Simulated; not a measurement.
**The Hf-Au system: small convex hull from a Python script**

A script is to give a small convex hull; the system is the Hf-Au system.

The COD entry's cell or inner coordinates are ideal or old and differ from later refinements, so a difference from it is no clean test against experiment.

Computed with an electronic-structure code through its Python package. Level of theory: DFT LDA, plane waves, PAW.

**1. Starting point**

HfAu P4/nmm: The structure is tetragonal, space group P4/nmm (No. 129). Conventional cell: a = 3.484 Å, b = 3.484 Å, c = 6.321 Å, α = 90.00°, β = 90.00°, γ = 90.00°. Hf (site symmetry 4mm) has 5 Au at 2.84 to 3.03 Å and 4 Hf at 3.10 Å as nearest neighbours. Au (site symmetry 4mm) has 5 Hf at 2.84 to 3.03 Å and 4 Au at 2.95 Å as nearest neighbours.

Hf3Au Pm-3m: The structure is cubic, space group Pm-3m (No. 221). The conventional cell has a = 4.351 Å, b = 4.351 Å, c = 4.351 Å, α = 90.00°, β = 90.00°, γ = 90.00°. Around Hf (site symmetry 4/mmm) lie 8 Hf at 3.08 Å and 4 Au at 3.08 Å. Around Au (site symmetry m-3m) lie 12 Hf at 3.08 Å.

Hf P6_3/mmc: It takes space group P6_3/mmc (No. 194, hexagonal). The conventional cell has a = 3.197 Å, b = 3.197 Å, c = 5.058 Å, α = 90.00°, β = 90.00°, γ = 120.00°. Hf (site symmetry -6m2) is surrounded by 12 Hf at 3.13 to 3.20 Å.

Au Fm-3m: The structure is cubic, space group Fm-3m (No. 225). Conventional cell: a = 4.070 Å, b = 4.070 Å, c = 4.070 Å, α = 90.00°, β = 90.00°, γ = 90.00°. Au (site symmetry m-3m) is surrounded by 12 Au at 2.88 Å.

The script holds or builds the structure itself.

**2. The code**

hull_hfau.py

```python
from collections import Counter
import warnings

import dft as az
import numpy as np

PHASES = {
    "HfAu P4/nmm": (
        [[3.483863, 0.0, 0.0], [0.0, 3.483863, 0.0], [0.0, 0.0, 6.320522]],
        [
            ("Hf", [0.0, 0.5, 0.85158]),
            ("Hf", [0.5, 0.0, 0.14842]),
            ("Au", [0.0, 0.5, 0.371434]),
            ("Au", [0.5, 0.0, 0.628566]),
        ],
    ),
    "Hf3Au Pm-3m": (
        [[4.350654, 0.0, 0.0], [0.0, 4.350654, 0.0], [0.0, 0.0, 4.350654]],
        [
            ("Hf", [0.5, 0.0, 0.0]),
            ("Hf", [0.0, 0.5, 0.0]),
            ("Hf", [0.0, 0.0, 0.5]),
            ("Au", [0.5, 0.5, 0.5]),
        ],
    ),
    "Hf": (
        [[3.1967, 0.0, 0.0], [-1.59835, 2.768423, 0.0], [0.0, 0.0, 5.0578]],
        [
            ("Hf", [1 / 3, 2 / 3, 0.25]),
            ("Hf", [2 / 3, 1 / 3, 0.75]),
        ],
    ),
    "Au": (
        [[0.0, 2.035, 2.035], [2.035, 0.0, 2.035], [2.035, 2.035, 0.0]],
        [
            ("Au", [0.0, 0.0, 0.0]),
        ],
    ),
}


def build(vectors, sites):
    crystal = az.Crystal(lattice=az.Lattice.of(vectors))
    for symbol, position in sites:
        crystal = crystal.atom(symbol, position)
    return crystal


def run_phase(name, crystal):
    calc = crystal.calculation()
    calc = calc.functional("lda")
    calc = calc.basis(500)
    calc = calc.kpoints(spacing=0.26)
    calc = calc.occupations("fermi_dirac", width=0.05)
    calc = calc.relax(force_tolerance=0.03, cell=True)
    return calc.run(threads=1)


def counts(outcome):
    return Counter(site.symbol for site in outcome.lattice.sites)

def formation_energy(outcome, mu):
    n = counts(outcome)
    return (outcome.report["energy_sigma0_ev"] - sum(k * mu[element] for element, k in n.items())) / sum(n.values())

warnings.simplefilter("ignore", az.DeckWarning)

phases = {name: build(*cell) for name, cell in PHASES.items()}

done = {}
for name, crystal in phases.items():
    done[name] = run_phase(name, crystal)
    print(f"{name}: {done[name].report['energy_sigma0_ev']:.4f} eV, {len(done[name].lattice.sites)} atoms")

references = {"Hf": "Hf", "Au": "Au"}
mu = {element: done[name].report["energy_sigma0_ev"] / len(done[name].lattice.sites) for element, name in references.items()}
points = sorted((counts(o)["Au"] / len(o.lattice.sites), formation_energy(o, mu), name) for name, o in done.items())

hull = []
for x, e, _ in points:
    while len(hull) > 1 and (hull[-1][0] - hull[-2][0]) * (e - hull[-2][1]) - (hull[-1][1] - hull[-2][1]) * (x - hull[-2][0]) <= 0:
        hull.pop()
    hull.append((x, e))
rows = [(name, x, e, e - np.interp(x, *zip(*hull))) for x, e, name in points]
print("     phase       x(Au)  E_form (eV/atom)  above hull (eV/atom)")
for row in rows:
    print(f"{str(row[0]):>10}  {row[1]:10.3f}  {row[2]:16.4f}  {row[3]:20.4f}")
print("on the hull of these phases:", ", ".join(row[0] for row in rows if row[3] < 1e-6))
```

**3. What the engine is handed**

The package turns the script's settings into the engine's input (first run):

```yaml
crystal:
  lattice:
    - [3.483863, 0.0, 0.0]
    - [0.0, 3.483863, 0.0]
    - [0.0, 0.0, 6.320522]
  atoms:
    - { symbol: Hf, position: [0.0, 0.5, 0.85158] }
    - { symbol: Hf, position: [0.5, 0.0, 0.14842] }
    - { symbol: Au, position: [0.0, 0.5, 0.371434] }
    - { symbol: Au, position: [0.5, 0.0, 0.628566] }
basis:
  ecutwfc: 500.0
kpoints:
  mp_grid:
    kspacing: 0.26
hamiltonian:
  xc: lda
scf:
  occupations:
    method: fermi_dirac
    width: 0.05
relax:
  f_tol: 0.03
  cell: {}
```

**4. Launch**

On the command line:

```console
> python hull_hfau.py
```

The program printed:

```text
HfAu P4/nmm: -56685.9908 eV, 4 atoms
Hf3Au Pm-3m: -59296.5178 eV, 4 atoms
Hf: -30953.7254 eV, 2 atoms
Au: -12864.9635 eV, 1 atoms
     phase       x(Au)  E_form (eV/atom)  above hull (eV/atom)
        Hf       0.000            0.0000                0.0000
Hf3Au Pm-3m       0.250           -0.2415                0.0508
HfAu P4/nmm       0.500           -0.5846                0.0000
        Au       1.000            0.0000                0.0000
on the hull of these phases: Hf, HfAu P4/nmm, Au
```

Wall time 88 s (1 thread of Arm Neoverse V2, shared host); peak memory 0.5 GiB.

**5. Run by run**

The 4 runs, in the order started:

```tsv
run	system	space group at the end	energy (eV/atom)	from the elements (meV/atom)	final volume (Å³/atom)	SCF cycles in all	CPU time (s)
1	HfAu (4 atoms)	P4/nmm	-14171.4977	-584.6	18.32	44	39
2	Hf3Au (4 atoms)	Pm-3m	-14824.1295	-241.5	19.11	45	30
3	Hf (2 atoms)	P6_3/mmc	-15476.8627	0.0	20.81	35	14
4	Au (1 atom)	Fm-3m	-12864.9635	0.0	16.58	25	3.4
```

Energies are extrapolated to zero smearing width, as in the script. Totals carry meaning only in balanced differences at one level of theory.

**6. Path of the relaxation of run 1**

Relaxation path:

```csv
step,energy from step 1 (eV/cell),largest force component (eV/Å),pressure (GPa),volume (Å³)
1,0.0000,0.0410,-6.99,76.71
2,0.3169,0.3909,19.92,66.53
3,-0.0766,0.0062,-1.25,73.82
4,-0.0789,0.0045,0.12,73.22
5,-0.0789,0.0021,0.00,73.27
6,-0.0786,0.0020,0.00,73.27
```

Step 1 is the start. Step 6 repeats the geometry before it on a plane-wave basis chosen anew for that cell, so its energy need not be comparable with the rows above. Step 2 was tried and not accepted.

|  | before | after | change |
| --- | --- | --- | --- |
| a (Å) | 3.484 | 3.425 | -1.7 % |
| b (Å) | 3.484 | 3.425 | -1.7 % |
| c (Å) | 6.321 | 6.247 | -1.2 % |
| volume (Å³/atom) | 19.18 | 18.32 | -4.5 % |
| shortest distance (Å) | 2.838 | 2.800 | -1.3 % |
| space group (0.01 Å) | P4/nmm | P4/nmm | same |

The run keeps the 16 symmetry operations of the start, so it could not have lowered the symmetry.

**7. The relaxation of run 2, step by step**

The steps of the relaxation:

```
step  energy from step 1 (eV/cell)  largest force component (eV/Å)  pressure (GPa)  volume (Å³)
   1                        0.0000                          0.0000           -9.34        82.35
   2                        0.0240                          0.0000           12.76        70.88
   3                       -0.1815                          0.0000           -1.19        77.08
   4                       -0.1839                          0.0000           -0.05        76.47
   5                       -0.1839                          0.0000            0.00        76.44
   6                       -0.1835                          0.0000           -0.01        76.44
```

Step 1 is the start. Step 6 repeats the geometry before it on a plane-wave basis chosen anew for that cell, so its energy need not be comparable with the rows above. Step 2 was tried and not accepted.

|  | before | after | change |
| --- | --- | --- | --- |
| a (Å) | 4.351 | 4.244 | -2.4 % |
| b (Å) | 4.351 | 4.244 | -2.4 % |
| c (Å) | 4.351 | 4.244 | -2.4 % |
| volume (Å³/atom) | 20.59 | 19.11 | -7.2 % |
| shortest distance (Å) | 3.076 | 3.001 | -2.4 % |
| space group (0.01 Å) | Pm-3m | Pm-3m | same |

Forces and stress were held to the start's 48 operations: a distortion of lower symmetry was not tested.

**8. Results**

```
                                 quantity                value
              on the hull of these phases  Hf, HfAu P4/nmm, Au
                            runs compared                    4
 energy of HfAu (run 1) from the elements        -585 meV/atom
energy of Hf3Au (run 2) from the elements        -242 meV/atom
```

What this shows: Among these few phases the hull runs through Hf, HfAu P4/nmm, Au; other phases, not tried, may lie lower. HfAu lies 585 meV/atom below its elements, the most of the cells tried. In run 1, the volume shrank by 4.5 % over 3 moves, and the space group stayed P4/nmm. In run 2, over 3 moves the cell shrank by 7.2 % in volume, and the space group stayed Pm-3m. The run is spin-unpolarised. For the metals among these cells the mesh is coarse, so their volumes and pressures are rough. Spin-orbit coupling, which matters for elements this heavy, is left out. Differences under about 40 meV an atom lie within the error of mesh and functional, so such verdicts may flip; only the cells listed enter the hull. Whether this is the phase that is stable at ambient conditions was not tested.
